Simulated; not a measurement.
# CdTe (P3_121): energy and pressure against volume, part 3 of 4

How does CdTe (P3_121) respond to strong compression and slight expansion?

DFT PBEsol, scalar-relativistic, plane waves, PAW. The steps go on from the part before.

### Step 5. Volume × 0.88

The input, input.yaml:

```yaml
crystal:
  lattice:
    - [4.2958256083, 0.0, 0.0]
    - [-2.1479128041, 3.720294107, 0.0]
    - [0.0, 0.0, 10.0114465798]
  atoms:
    - { symbol: Cd, position: [0.0, 0.3924333782, 0.6666666667] }
    - { symbol: Cd, position: [0.6075666218, 0.6075666218, 0.0] }
    - { symbol: Cd, position: [0.3924333782, 0.0, 0.3333333333] }
    - { symbol: Te, position: [0.0, 0.4354180944, 0.1666666667] }
    - { symbol: Te, position: [0.5645819056, 0.5645819056, 0.5] }
    - { symbol: Te, position: [0.4354180944, 0.0, 0.8333333333] }
basis:
  ecutwfc: 420
  ecutrho_ratio: 4
kpoints:
  mp_grid: { grid: [8, 8, 4] }
hamiltonian:
  xc: pbesol
scf:
  occupations: { method: gaussian, width: 0.05 }
output:
  forces: true
  stress: true
  eigenvalues: true
relax:
  f_tol: 0.01
  max_steps: 40
  cell: { stress_tol: 0.1, fix: [volume] }
```

The run is started by

```sh
$ dft run input.yaml --threads 4 --pin off --max-ram 10240MiB --backend cpu --events-out ev --progress --plain --runs-dir out
```

Standard output:

```text
Warning: RAYON_NUM_THREADS=4 ignored (pool sized by the plan → 4); use --threads N
Engine: dft, aarch64-unknown-linux-gnu
Pseudopotentials: kind: paw
Pseudopotential: Cd, paw, valence charge 20, recommended cutoff 420 eV (normal), Cd.paw
Pseudopotential: Te, paw, valence charge 16, recommended cutoff 420 eV (normal), Te.paw
Functional definition: PBEsol
  exchange = pbesol_x
  correlation = pbesol_c
Crystal: 6 atoms, lattice volume = 160.000 Å³
Basis set: ecut = 420 eV, 3099 PW (Γ), exchange–correlation on 60×60×144 points (8 copies of the dense FFT grid, shifted against one another)
Bands: 65, of which v1, the nominal top of the filled ones, is band 54 counted from 1 (53 counted from 0)
Symmetry: 6 space group operations
Space group: P3121 (ITA 152), of the structure as read, at distance tolerance 5.4e-5 Å
k-points: 35 of 256 (time reversal used)
Non-local potential: Cd, projectors of the file, l = 0: 3, l = 1: 2, l = 2: 2, l = 3: 1
Non-local potential: Te, projectors of the file, l = 0: 2, l = 1: 2, l = 2: 2, l = 3: 2
PAW form: soft (Blöchl's): semilocal exchange-correlation on the pseudo side does not see the compensation charge
PAW frozen core: Cd, regenerated for the run's functional, and the local potential with it (the file was generated under x = pbe(κ = 0.804, μ = 0.2195149727645171), c = pbe(β = 0.06672455060314922))
PAW frozen core: Te, regenerated for the run's functional, and the local potential with it (the file was generated under x = pbe(κ = 0.804, μ = 0.2195149727645171), c = pbe(β = 0.06672455060314922))
PAW one-centre angular grid: Cd, 590 points (default); XC on 64 Gauss nodes
PAW one-centre angular grid: Te, 590 points (default); XC on 64 Gauss nodes
Initial density: superposition of atomic densities (neutral atoms: chi_scale 0, normalization atom), corrected by the library's trained network
Initial wavefunctions: pseudopotential atomic-orbital guess
Functional: x = pbesol(κ = 0.804, μ = 0.12345679012345678), c = pbesol(β = 0.046)
SCF iter   1: F=—  HF=-45258.271344 eV  |F-HF|=—  |Δ(HF+E_count)|=         —  Δρ=4.29e-3  dr2=3.00e-2  ethr=1.77e-3  ⟨swp⟩=6.9  Hψ=8563  notcnv=0  defer=59
preconditioner: auto → Resta (q_TF=auto, 2.555 Å⁻¹)  ε∞=4.5  [insulator: Δε(μ)=0.518 eV  Ē_g=11.501 eV  σ=0.050 eV  W_gap=1.00  n_scr=50 (ndim 8)  ℏωp=21.6 eV  f_vac=0.019  D(μ)=0.00/eV (n_scr^D=0)  ε∞_Penn≈4.5]
SCF iter   2: F=—  HF=-45258.261598 eV  |F-HF|=—  |Δ(HF+E_count)|=   9.75e-3  Δρ=1.74e-3  dr2=6.46e-3  ethr=2.78e-5  ⟨swp⟩=2.0  Hψ=3727  notcnv=0  defer=136
SCF iter   3: F=—  HF=-45258.260322 eV  |F-HF|=—  |Δ(HF+E_count)|=   1.28e-3  Δρ=4.75e-4  dr2=4.36e-4  ethr=5.98e-6  ⟨swp⟩=2.0  Hψ=3049  notcnv=0  defer=136
SCF iter   4: F=—  HF=-45258.260351 eV  |F-HF|=—  |Δ(HF+E_count)|=   2.92e-5  Δρ=1.46e-4  dr2=3.50e-5  ethr=4.04e-7  ⟨swp⟩=2.0  Hψ=3473  notcnv=0  defer=136
SCF iter   5: F=—  HF=-45258.260402 eV  |F-HF|=—  |Δ(HF+E_count)|=   5.09e-5  Δρ=4.79e-5  dr2=4.15e-6  ethr=3.24e-8  ⟨swp⟩=2.0  Hψ=3583  notcnv=0  defer=136
SCF iter   6: F=—  HF=-45258.260405 eV  |F-HF|=—  |Δ(HF+E_count)|=   2.64e-6  Δρ=1.25e-5  dr2=2.08e-7  ethr=3.84e-9  ⟨swp⟩=2.0  Hψ=2960  notcnv=0  defer=136
SCF iter   7: F=-45258.260405 eV  HF=-45258.260405 eV  |F-HF|=5.55e-9  |Δ(HF+E_count)|=   4.08e-8  Δρ=3.03e-6  dr2=1.15e-8  ethr=9.26e-11  ⟨swp⟩=11.6  Hψ=10410  notcnv=0
SCF 1 converged in 7 iterations: F = -45258.260405 eV  dr2 = 1.15e-8
relax step   1: F+E_penalty+E_count = -45258.26040472 eV  Δ(F+E_penalty+E_count) = +0.000e0 eV  max|allowed force component| = 1.632e-1 eV/Å  Δτ_max = 0.0000 Å  P = +5.217 GPa  Ω = 160.000 Å³  fix = [volume]  reactions: volume +5.217 GPa  (7 SCF iters, dr2 threshold 1.00e-7 eV, accepted)
[... 11 lines left out ...]
relax step   2: F+E_penalty+E_count = -45258.28678952 eV  Δ(F+E_penalty+E_count) = -2.638e-2 eV  max|allowed force component| = 9.444e-2 eV/Å  Δτ_max = 0.0733 Å  P = +4.169 GPa  Ω = 160.000 Å³  energy of the carried Pulay correction = +1.241e-17 eV  fix = [volume]  reactions: volume +4.169 GPa  (6 SCF iters, dr2 threshold 6.00e-7 eV, accepted)
[... 20 lines left out ...]
relax step   4: F+E_penalty+E_count = -45258.30258446 eV  Δ(F+E_penalty+E_count) = -8.510e-4 eV  max|allowed force component| = 1.486e-2 eV/Å  Δτ_max = 0.0443 Å  P = +2.663 GPa  Ω = 160.000 Å³  energy of the carried Pulay correction = -1.862e-17 eV  fix = [volume]  reactions: volume +2.663 GPa  (6 SCF iters, dr2 threshold 3.23e-8 eV, accepted)
[... 18 lines left out ...]
relax step   6: F+E_penalty+E_count = -45258.30308487 eV  Δ(F+E_penalty+E_count) = +1.404e-5 eV  max|allowed force component| = 7.760e-3 eV/Å  Δτ_max = 0.0000 Å  P = +2.954 GPa  Ω = 160.000 Å³  fix = [volume]  reactions: volume +2.954 GPa  stress off target by 3.34e-2 GPa on what of the cell is left free  SCF on the basis re-selected at this cell (its energy is not comparable with the rows above)  (4 SCF iters)
[... 1 line left out ...]
SCF converged after 4 iterations
Free energy (F): -45258.303085 eV
Harris-Foulkes:  -45258.303085 eV  (|F-HF|=2.18e-11)
Internal energy: -45258.302074 eV  (E = F + TS)
E sigma→0 (E₀):  -45258.302579 eV
Entropy (-TS):   -0.001011 eV (-0.168 meV/atom)
Fermi energy:    11.064966 eV
--- Per-component energies (eV) ---
  E_band       = -2018.470959
  E_kinetic    = 2061.908583
  E_local      = -13448.359568  (includes V_loc(G=0)·N_el)
  E_nonlocal   = -813.483751
  E_hartree    = 6960.589635
  E_xc         = -898.868329
  E_vxc        = -978.866208  (∫ρ·V_xc dr)
  E_paw        = -25796.343243  (= ΣΔE_a)
  E_vpaw       = -2760.849045  (= ΣTr[D̂ρ^β])
  E_aug_tail   = -0.000498  (compensation charges beyond the density's cutoff)
  E_ewald      = -13325.895227
  E_core_change = 2.150325  (= ΣΔE_core)
  E_smearing   = -0.001011  (= −TS)
  E_closure    = 0.000000  (closes the sum)
  Σ components = -45258.303085   (vs F -45258.303085, Δ=0.00e0)
--- Forces (eV/Å), atoms counted from 1 ---
  atom   1  Cd     0.00093440    -0.00161842     0.00000000
  atom   2  Cd     0.00093440     0.00161842    -0.00000000
  atom   3  Cd    -0.00186879     0.00000000     0.00000000
  atom   4  Te     0.00387997    -0.00672031     0.00000000
  atom   5  Te     0.00387997     0.00672031    -0.00000000
  atom   6  Te    -0.00775995     0.00000000     0.00000000
  max |Σ_I F_I| component: 1.56e-17 eV/Å
--- Stress (GPa, compression-positive) ---
        2.970814       0.000000       0.000000
        0.000000       2.970814       0.000000
        0.000000       0.000000       2.920705
  P = ⅓ Tr σ = 2.9541 GPa (29.541 kbar)
--- Band table (eV; the first three rows and the last of 35) ---
[... 4 lines left out ...]
--- Relaxed structure (5 steps of the walk, 5 accepted, 1 SCFs on fresh bases) ---
  F+E_penalty+E_count = -45258.30308487 eV   max|allowed force component| = 7.760e-3 eV/Å   (the final SCF, on the basis selected at the relaxed cell)
  cell:  # Å, volume = 160.0003 Å³
    - [4.258452537711298, -2.8616431987275292e-11, 8.09425222482266e-20]
    - [-2.129226268830866, 3.6879280784826016, 1.4887195440096942e-18]
    - [1.886370191744264e-19, 4.115108003712938e-18, 10.18794278021461]
  atoms:
    - { symbol: Cd, position: [2.7354100242415238e-17, 0.357858207825209, 0.6666666666666666] }
    - { symbol: Cd, position: [0.642141792174791, 0.6421417921747912, 4.804090335207639e-19] }
    - { symbol: Cd, position: [0.35785820782520894, -1.385551609645256e-18, 0.3333333333333333] }
    - { symbol: Te, position: [-1.0036884330341899e-19, 0.4044615359048916, 0.16666666666666666] }
    - { symbol: Te, position: [0.5955384640951085, 0.5955384640951084, 0.5] }
    - { symbol: Te, position: [0.40446153590489153, -1.4769604513687842e-18, 0.8333333333333334] }
```

Run time: 50 s. Hardware: 4 threads of Arm Neoverse V2, shared host; peak memory 0.68 GiB.

How the relaxation went:

| step | energy from step 1 (meV/atom) | largest force component (eV/Å) | pressure (GPa) | volume (Å³/atom) |
| --- | --- | --- | --- | --- |
| 1 | 0.0 | 0.163 | 5.22 | 26.667 |
| 2 | -4.4 | 0.094 | 4.17 | 26.667 |
| 3 | -6.9 | 0.023 | 3.23 | 26.667 |
| 4 | -7.0 | 0.015 | 2.66 | 26.667 |
| 5 | -7.1 | 0.008 | 2.96 | 26.667 |
| 6 | -7.1 | 0.008 | 2.95 | 26.667 |

Step 1 is the start. Step 6 repeats the geometry before it on a plane-wave basis chosen anew for the final cell, which leaves the energy as it was.

In short: volume 26.667 Å³/atom, pressure 2.95 GPa, no gap.

### Step 6. Volume × 0.84

The input, input.yaml:

```yaml
crystal:
  lattice:
    - [4.1929274624, 0.0, 0.0]
    - [-2.0964637312, 3.6311816987, 0.0]
    - [0.0, 0.0, 10.031180268]
  atoms:
    - { symbol: Cd, position: [0.0, 0.3578582078, 0.6666666667] }
    - { symbol: Cd, position: [0.6421417922, 0.6421417922, 0.0] }
    - { symbol: Cd, position: [0.3578582078, 0.0, 0.3333333333] }
    - { symbol: Te, position: [0.0, 0.4044615359, 0.1666666667] }
    - { symbol: Te, position: [0.5955384641, 0.5955384641, 0.5] }
    - { symbol: Te, position: [0.4044615359, 0.0, 0.8333333333] }
basis:
  ecutwfc: 420
  ecutrho_ratio: 4
kpoints:
  mp_grid: { grid: [8, 8, 4] }
hamiltonian:
  xc: pbesol
scf:
  occupations: { method: gaussian, width: 0.05 }
output:
  forces: true
  stress: true
  eigenvalues: true
relax:
  f_tol: 0.01
  max_steps: 40
  cell: { stress_tol: 0.1, fix: [volume] }
```

The run is started by

```sh
$ dft run input.yaml --threads 4 --pin off --max-ram 10240MiB --backend cpu --events-out ev --progress --plain --runs-dir out
```

Standard output:

```text
Warning: RAYON_NUM_THREADS=4 ignored (pool sized by the plan → 4); use --threads N
[... 7 set-up lines as earlier in the session ...]
Crystal: 6 atoms, lattice volume = 152.728 Å³
Basis set: ecut = 420 eV, 2931 PW (Γ), exchange–correlation on 60×60×144 points (8 copies of the dense FFT grid, shifted against one another)
Bands: 65, of which v1, the nominal top of the filled ones, is band 54 counted from 1 (53 counted from 0)
[... 1 set-up line as earlier in the session ...]
Space group: P3121 (ITA 152), of the structure as read, at distance tolerance 5.3e-5 Å
k-points: 35 of 256 (time reversal used)
[... 10 set-up lines as earlier in the session ...]
SCF iter   1: F=—  HF=-45258.104732 eV  |F-HF|=—  |Δ(HF+E_count)|=         —  Δρ=4.46e-3  dr2=2.91e-2  ethr=1.77e-3  ⟨swp⟩=6.6  Hψ=8462  notcnv=0  defer=47
preconditioner: auto → LDOS  [metal: Δε(μ)=0.030 eV  Ē_g=11.611 eV  σ=0.050 eV  W_gap=0.32  n_scr=50 (ndim 8)  ℏωp=22.1 eV  f_vac=0.016  D(μ)=0.69/eV (n_scr^D=2)  β→1.0]
SCF iter   2: F=—  HF=-45258.104026 eV  |F-HF|=—  |Δ(HF+E_count)|=   7.06e-4  Δρ=4.44e-3  dr2=2.30e-2  ethr=2.69e-5  ⟨swp⟩=2.0  Hψ=4746  notcnv=0  defer=155
preconditioner: auto → Kerker (q_TF=auto, 2.575 Å⁻¹)  [metal: Δε(μ)=0.030 eV  Ē_g=11.686 eV  σ=0.050 eV  W_gap=0.32  n_scr=50 (ndim 8)  ℏωp=22.1 eV  f_vac=0.009  D(μ)=0.72/eV (n_scr^D=2)  β→0.5]
SCF iter   3: F=—  HF=-45258.093860 eV  |F-HF|=—  |Δ(HF+E_count)|=   1.02e-2  Δρ=6.32e-4  dr2=5.27e-4  ethr=2.13e-5  ⟨swp⟩=2.0  Hψ=4134  notcnv=0  defer=155
SCF iter   4: F=—  HF=-45258.093921 eV  |F-HF|=—  |Δ(HF+E_count)|=   6.15e-5  Δρ=1.46e-4  dr2=2.92e-5  ethr=4.88e-7  ⟨swp⟩=2.0  Hψ=3056  notcnv=0  defer=155
SCF iter   5: F=—  HF=-45258.093906 eV  |F-HF|=—  |Δ(HF+E_count)|=   1.57e-5  Δρ=4.49e-5  dr2=3.19e-6  ethr=2.70e-8  ⟨swp⟩=2.0  Hψ=2861  notcnv=0  defer=155
SCF iter   6: F=—  HF=-45258.093907 eV  |F-HF|=—  |Δ(HF+E_count)|=   1.19e-6  Δρ=1.02e-5  dr2=2.38e-7  ethr=2.95e-9  ⟨swp⟩=2.0  Hψ=3062  notcnv=0  defer=155
SCF iter   7: F=-45258.093907 eV  HF=-45258.093907 eV  |F-HF|=4.42e-9  |Δ(HF+E_count)|=   3.73e-8  Δρ=3.54e-6  dr2=2.25e-8  ethr=9.26e-11  ⟨swp⟩=11.1  Hψ=10078  notcnv=0
SCF 1 converged in 7 iterations: F = -45258.093907 eV  dr2 = 2.25e-8
relax step   1: F+E_penalty+E_count = -45258.09390700 eV  Δ(F+E_penalty+E_count) = +0.000e0 eV  max|allowed force component| = 1.926e-1 eV/Å  Δτ_max = 0.0000 Å  P = +6.409 GPa  Ω = 152.728 Å³  fix = [volume]  reactions: volume +6.409 GPa  (7 SCF iters, dr2 threshold 1.00e-7 eV, accepted)
[... 12 lines left out ...]
relax step   2: F+E_penalty+E_count = -45258.12524634 eV  Δ(F+E_penalty+E_count) = -3.134e-2 eV  max|allowed force component| = 9.316e-2 eV/Å  Δτ_max = 0.0675 Å  P = +5.461 GPa  Ω = 152.728 Å³  energy of the carried Pulay correction = -6.162e-18 eV  fix = [volume]  reactions: volume +5.461 GPa  (6 SCF iters, dr2 threshold 6.00e-7 eV, accepted)
[... 21 lines left out ...]
relax step   4: F+E_penalty+E_count = -45258.20772529 eV  Δ(F+E_penalty+E_count) = -2.831e-2 eV  max|allowed force component| = 1.359e-2 eV/Å  Δτ_max = 0.1152 Å  P = +3.753 GPa  Ω = 152.728 Å³  fix = [volume]  reactions: volume +3.753 GPa  (6 SCF iters, dr2 threshold 6.00e-7 eV, accepted)
[... 19 lines left out ...]
relax step   6: F+E_penalty+E_count = -45258.20798166 eV  Δ(F+E_penalty+E_count) = +2.035e-5 eV  max|allowed force component| = 8.717e-3 eV/Å  Δτ_max = 0.0000 Å  P = +3.748 GPa  Ω = 152.728 Å³  fix = [volume]  reactions: volume +3.748 GPa  stress off target by 4.31e-3 GPa on what of the cell is left free  SCF on the basis re-selected at this cell (its energy is not comparable with the rows above)  (4 SCF iters)
[... 1 line left out ...]
SCF converged after 4 iterations
Free energy (F): -45258.207982 eV
Harris-Foulkes:  -45258.207982 eV  (|F-HF|=2.91e-11)
Internal energy: -45258.203435 eV  (E = F + TS)
E sigma→0 (E₀):  -45258.205708 eV
Entropy (-TS):   -0.004547 eV (-0.758 meV/atom)
Fermi energy:    11.810956 eV
--- Per-component energies (eV) ---
  E_band       = -1940.811948
  E_kinetic    = 2063.191967
  E_local      = -12972.685186  (includes V_loc(G=0)·N_el)
  E_nonlocal   = -813.384701
  E_hartree    = 6761.454379
  E_xc         = -899.808365
  E_vxc        = -980.135189  (∫ρ·V_xc dr)
  E_paw        = -25796.293996  (= ΣΔE_a)
  E_vpaw       = -2760.707853  (= ΣTr[D̂ρ^β])
  E_aug_tail   = -0.000602  (compensation charges beyond the density's cutoff)
  E_ewald      = -13602.827256
  E_core_change = 2.150325  (= ΣΔE_core)
  E_smearing   = -0.004547  (= −TS)
  E_closure    = -0.000000  (closes the sum)
  Σ components = -45258.207982   (vs F -45258.207982, Δ=0.00e0)
--- Forces (eV/Å), atoms counted from 1 ---
  atom   1  Cd    -0.00142780     0.00247303     0.00000000
  atom   2  Cd    -0.00142780    -0.00247303    -0.00000000
  atom   3  Cd     0.00285560     0.00000000    -0.00000000
  atom   4  Te    -0.00435862     0.00754935    -0.00000000
  atom   5  Te    -0.00435862    -0.00754935     0.00000000
  atom   6  Te     0.00871724    -0.00000000     0.00000000
  max |Σ_I F_I| component: 3.47e-18 eV/Å
--- Stress (GPa, compression-positive) ---
        3.749712      -0.000000       0.000000
       -0.000000       3.749712       0.000000
        0.000000       0.000000       3.743254
  P = ⅓ Tr σ = 3.7476 GPa (37.476 kbar)
--- Band table (eV; the first three rows and the last of 35) ---
[... 4 lines left out ...]
--- Relaxed structure (5 steps of the walk, 5 accepted, 1 SCFs on fresh bases) ---
  F+E_penalty+E_count = -45258.20798166 eV   max|allowed force component| = 8.717e-3 eV/Å   (the final SCF, on the basis selected at the relaxed cell)
  cell:  # Å, volume = 152.7275 Å³
    - [4.1417343450748705, -3.2228797301913044e-33, 0.0]
    - [-2.0708671725374352, 3.586847158561342, -2.7911823429516353e-32]
    - [0.0, -7.710672603678798e-32, 10.28068978463976]
  atoms:
    - { symbol: Cd, position: [-5.551115123125782e-17, 0.3335111374334021, 0.6666666666666665] }
    - { symbol: Cd, position: [0.6664888625665977, 0.6664888625665977, -3.151647422659194e-33] }
    - { symbol: Cd, position: [0.3335111374334022, -1.114702718424095e-18, 0.33333333333333326] }
    - { symbol: Te, position: [-2.775557561562891e-17, 0.3319842480690656, 0.16666666666666663] }
    - { symbol: Te, position: [0.6680157519309342, 0.6680157519309342, 0.5] }
    - { symbol: Te, position: [0.3319842480690657, -1.1147027184240948e-18, 0.8333333333333333] }
```

Wall time 49 s (4 threads of Arm Neoverse V2, shared host); peak memory 0.67 GiB.

Step by step:

| step | energy from step 1 (meV/atom) | largest force component (eV/Å) | pressure (GPa) | volume (Å³/atom) |
| --- | --- | --- | --- | --- |
| 1 | 0.0 | 0.193 | 6.41 | 25.455 |
| 2 | -5.2 | 0.093 | 5.46 | 25.455 |
| 3 | -14.3 | 0.101 | 4.08 | 25.455 |
| 4 | -19.0 | 0.014 | 3.75 | 25.455 |
| 5 | -19.0 | 0.009 | 3.75 | 25.455 |
| 6 | -19.0 | 0.009 | 3.75 | 25.455 |

Step 1 is the start. Step 6 repeats the geometry before it on a plane-wave basis chosen anew for the final cell, which leaves the energy as it was. The run keeps the 6 symmetry operations that it found, so it can't reach a distortion that breaks them.

Result: volume 25.455 Å³/atom, pressure 3.75 GPa, metallic.

[end of part 3 of 4]
